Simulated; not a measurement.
**Pt (P6_3/mmc): band structure**

Does Pt (P6_3/mmc) have a gap, and where are its band edges? Wanted for Pt (P6_3/mmc): a band structure.

This is Pt in the hcp structure; at room conditions it is fcc.

Computed with an electronic-structure code, driven from Python. Level of theory: DFT PBEsol, plane waves, PAW.

### 1 The system

Symmetry: P6_3/mmc, No. 194, hexagonal system. The conventional cell has a = 2.761 Å, b = 2.761 Å, c = 4.792 Å, α = 90.00°, β = 90.00°, γ = 120.00°. Around Pt (site symmetry -6m2) lie 12 Pt at 2.76 to 2.88 Å.

The script holds or builds the structure itself.

### 2 The code

Contents of run_bands.py:

```python
"""Band structure of Pt."""

from collections import Counter
import json

import dft as az
import numpy as np
from pymatgen.core import Structure
from scipy.ndimage import map_coordinates


def main() -> None:
    vectors = np.array([
        [2.760666, 0.0, 0.0],
        [-1.380333, 2.390807, 0.0],
        [0.0, 0.0, 4.792134],
    ])
    cell = (
        az.Lattice.of(vectors)
        .atom("Pt", (2 / 3, 1 / 3, 0.75))
        .atom("Pt", (1 / 3, 2 / 3, 0.25))
    )

    # high-symmetry points in fractions of the reciprocal vectors
    path = [
        ("G", (0.0, 0.0, 0.0)),
        ("M", (0.5, 0.0, 0.0)),
        ("K", (0.33333, 0.33333, 0.0)),
        ("G", (0.0, 0.0, 0.0)),
        ("A", (0.0, 0.0, 0.5)),
        ("L", (0.5, 0.0, 0.5)),
        ("H", (0.33333, 0.33333, 0.5)),
        ("A", (0.0, 0.0, 0.5)),
    ]
    calc = cell.calculation()
    calc = calc.functional(az.Functional.PBESOL)
    calc = calc.pseudopotentials("paw")
    calc = calc.kpoints(mesh=(12, 12, 6))
    calc = calc.occupations("gaussian").band_structure([point for _, point in path], intervals=4)
    calc = calc.scf(extra_bands=6)
    calc = calc.density()
    outcome = calc.run(events_out="events.ndjson")
    report = outcome.report
    with open("events.ndjson") as stream:
        kinds = Counter(json.loads(line)["event"] for line in stream)
    print("events:", {kind: kinds[kind] for kind in ("scf_iter", "scf_done", "notice", "finished")})

    n_atoms = len(report["lattice"]["sites"])
    print("F =", round(report["free_energy_ev"], 4), "eV for", n_atoms, "atoms")
    print("E(sigma -> 0) =", round(report["energy_sigma0_ev"], 4), "eV, TS =", round(report["entropy_ts_ev"], 5), "eV")
    print("closed by", report["closed_by"], "after", report["n_iterations"], "iterations")

    final = Structure(outcome.lattice.cell_ang, [s.symbol for s in outcome.lattice.sites], [s.position_frac for s in outcome.lattice.sites])
    # smooth valence density along the shortest bond of atom 0
    rho = outcome.density()
    total = sum(channel.density_e_per_ang3 for channel in rho.channels[:2])
    grid_cell = np.asarray(rho.fft_grid_basis) @ outcome.lattice.cell_ang
    partner = min(final.get_neighbors(final[0], 5.0), key=lambda n: n.nn_distance)
    line = np.linspace(final[0].coords, partner.coords, 11)
    points = (line @ np.linalg.inv(grid_cell)) * rho.dims
    values = map_coordinates(total, points.T, order=3, mode="grid-wrap")
    print(f"from {final[0].specie} to {partner.specie}, {partner.nn_distance:.3f} A")
    for t, value in zip(np.linspace(0, partner.nn_distance, 11), values):
        print(f"{t:7.3f} A  {value:9.4f} e/A^3")

    bands = outcome.band_structure()
    fermi = bands.fermi_energy_ev
    print(f"zero of the bands: {fermi:.3f} eV, the Fermi level found on the SCF mesh")
    for spin, channel in enumerate(bands.channels):
        print("channel", spin, "- computed levels within 4 eV of the Fermi level")
        for i, (label, _) in enumerate(path):
            levels = channel.eigenvalues_ev[i * 4] - fermi
            print(f"  {label:3s}", " ".join(f"{e:7.3f}" for e in levels if abs(e) < 4))


if __name__ == "__main__":
    main()
```

### 3 The calls as engine input

The engine receives this input:

```yaml
crystal:
  lattice:
    - [2.760666, 0.0, 0.0]
    - [-1.380333, 2.390807, 0.0]
    - [0.0, 0.0, 4.792134]
  atoms:
    - { symbol: Pt, position: [0.6666666666666666, 0.3333333333333333, 0.75] }
    - { symbol: Pt, position: [0.3333333333333333, 0.6666666666666666, 0.25] }
kpoints:
  mp_grid:
    grid: [12, 12, 6]
  band_path:
    path:
      - [0.0, 0.0, 0.0]
      - [0.5, 0.0, 0.0]
      - [0.33333, 0.33333, 0.0]
      - [0.0, 0.0, 0.0]
      - [0.0, 0.0, 0.5]
      - [0.5, 0.0, 0.5]
      - [0.33333, 0.33333, 0.5]
      - [0.0, 0.0, 0.5]
    npoints: 4
hamiltonian:
  xc: pbesol
  pseudopotentials:
    kind: paw
scf:
  n_extra_bands: 6
  occupations:
    method: gaussian
output:
  write_density: true
```

### 4 The run

The run is started by

```sh
> python run_bands.py
```

What it wrote:

```text
DeckWarning: basis.ecutwfc = 420 eV, auto-derived from the records' recommended cutoffs: set by Pt (normal level)
events: {'scf_iter': 6, 'scf_done': 1, 'notice': 2, 'finished': 1}
F = -24767.4688 eV for 2 atoms
E(sigma -> 0) = -24767.457 eV, TS = 0.02343 eV
closed by deck_thresholds after 6 iterations
from Pt to Pt, 2.761 A
  0.000 A    11.9701 e/A^3
  0.276 A    10.3778 e/A^3
  0.552 A     5.9180 e/A^3
  0.828 A     1.8542 e/A^3
  1.104 A     0.5753 e/A^3
  1.380 A     0.3873 e/A^3
  1.656 A     0.5763 e/A^3
  1.932 A     1.8550 e/A^3
  2.209 A     5.9181 e/A^3
  2.485 A    10.3759 e/A^3
  2.761 A    11.9701 e/A^3
zero of the bands: 21.744 eV, the Fermi level found on the SCF mesh
channel 0 - computed levels within 4 eV of the Fermi level
  G    -3.940  -3.411  -3.411  -3.045  -3.045  -1.779  -1.779  -0.779  -0.196  -0.196
  M    -3.351  -3.098  -2.929  -2.612   0.028   0.317   0.518   2.253   3.724
  K    -3.627  -3.627  -2.566  -0.740  -0.740  -0.698
  G    -3.940  -3.411  -3.411  -3.045  -3.045  -1.779  -1.779  -0.779  -0.196  -0.196
  A    -3.958  -3.958  -3.404  -3.404  -3.404  -3.404  -0.771  -0.771  -0.771  -0.771
  L    -1.784  -1.784  -0.858  -0.858   0.433   0.433   1.670   1.670
  H    -3.653  -3.653  -2.386  -2.386  -0.158  -0.158
  A    -3.958  -3.958  -3.404  -3.404  -3.404  -3.404  -0.771  -0.771  -0.771  -0.771
```

(Warnings from the package without file and line.)

It took 5.8 s on 1 thread of Arm Neoverse N1, shared host; peak memory 0.4 GiB.

### 5 Size and end state of the run

From the engine's report, whether the script printed it or not:

```csv
item,value
SCF cycles in all,6
k-points solved,76
plane waves,623
bands,24
valence electrons,36
free energy (eV),-24767.46875
Fermi level (eV),21.744
"lowest empty less highest filled level on the mesh, by band count (eV)",-1.289
```

### 6 Band structure

The run's results hold a band table, bands.tsv.

From bands.tsv, the levels nearest the Fermi level at the path's corners, in eV from the Fermi level:

```
point  band 16  band 17  band 18  band 19  band 20  band 21  band 22  band 23
    Γ    -1.78    -1.78    -0.78    -0.20    -0.20     4.66    15.05    15.62
    M     0.03     0.32     0.52     2.25     3.72     7.23     8.79     9.47
    K    -0.74    -0.74    -0.70     4.38     4.38     5.82    11.71    12.00
    Γ    -1.78    -1.78    -0.78    -0.20    -0.20     4.66    15.05    15.62
    A    -3.40    -0.77    -0.77    -0.77    -0.77    11.87    11.87    15.48
    L    -0.86     0.43     0.43     1.67     1.67     6.44     6.44    14.08
    H    -2.39    -0.16    -0.16     6.52     6.52     6.57     6.57     8.76
    A    -3.40    -0.77    -0.77    -0.77    -0.77    11.87    11.87    15.48
```

### 7 Summary of results

| quantity | value |
| --- | --- |
| free energy | -24767.4688 eV (-12383.7344 eV/atom) |
| bands on the path | cross the Fermi level |

In words: The path shows bands through the Fermi level: a metal at this level of theory. Caveats:
- The run is spin-unpolarised.
- For a metal this k-point mesh is coarse: on a finer one energies can move by several to tens of meV an atom and pressures by half a GPa or more, differences at one mesh by less.
- The fields are valence quantities on the plane-wave grid; their values near the nuclei depend on the potentials.
- This isn't the structure that Pt takes at ambient conditions.
- Levels are Kohn-Sham eigenvalues on this mesh, without spin-orbit coupling. 
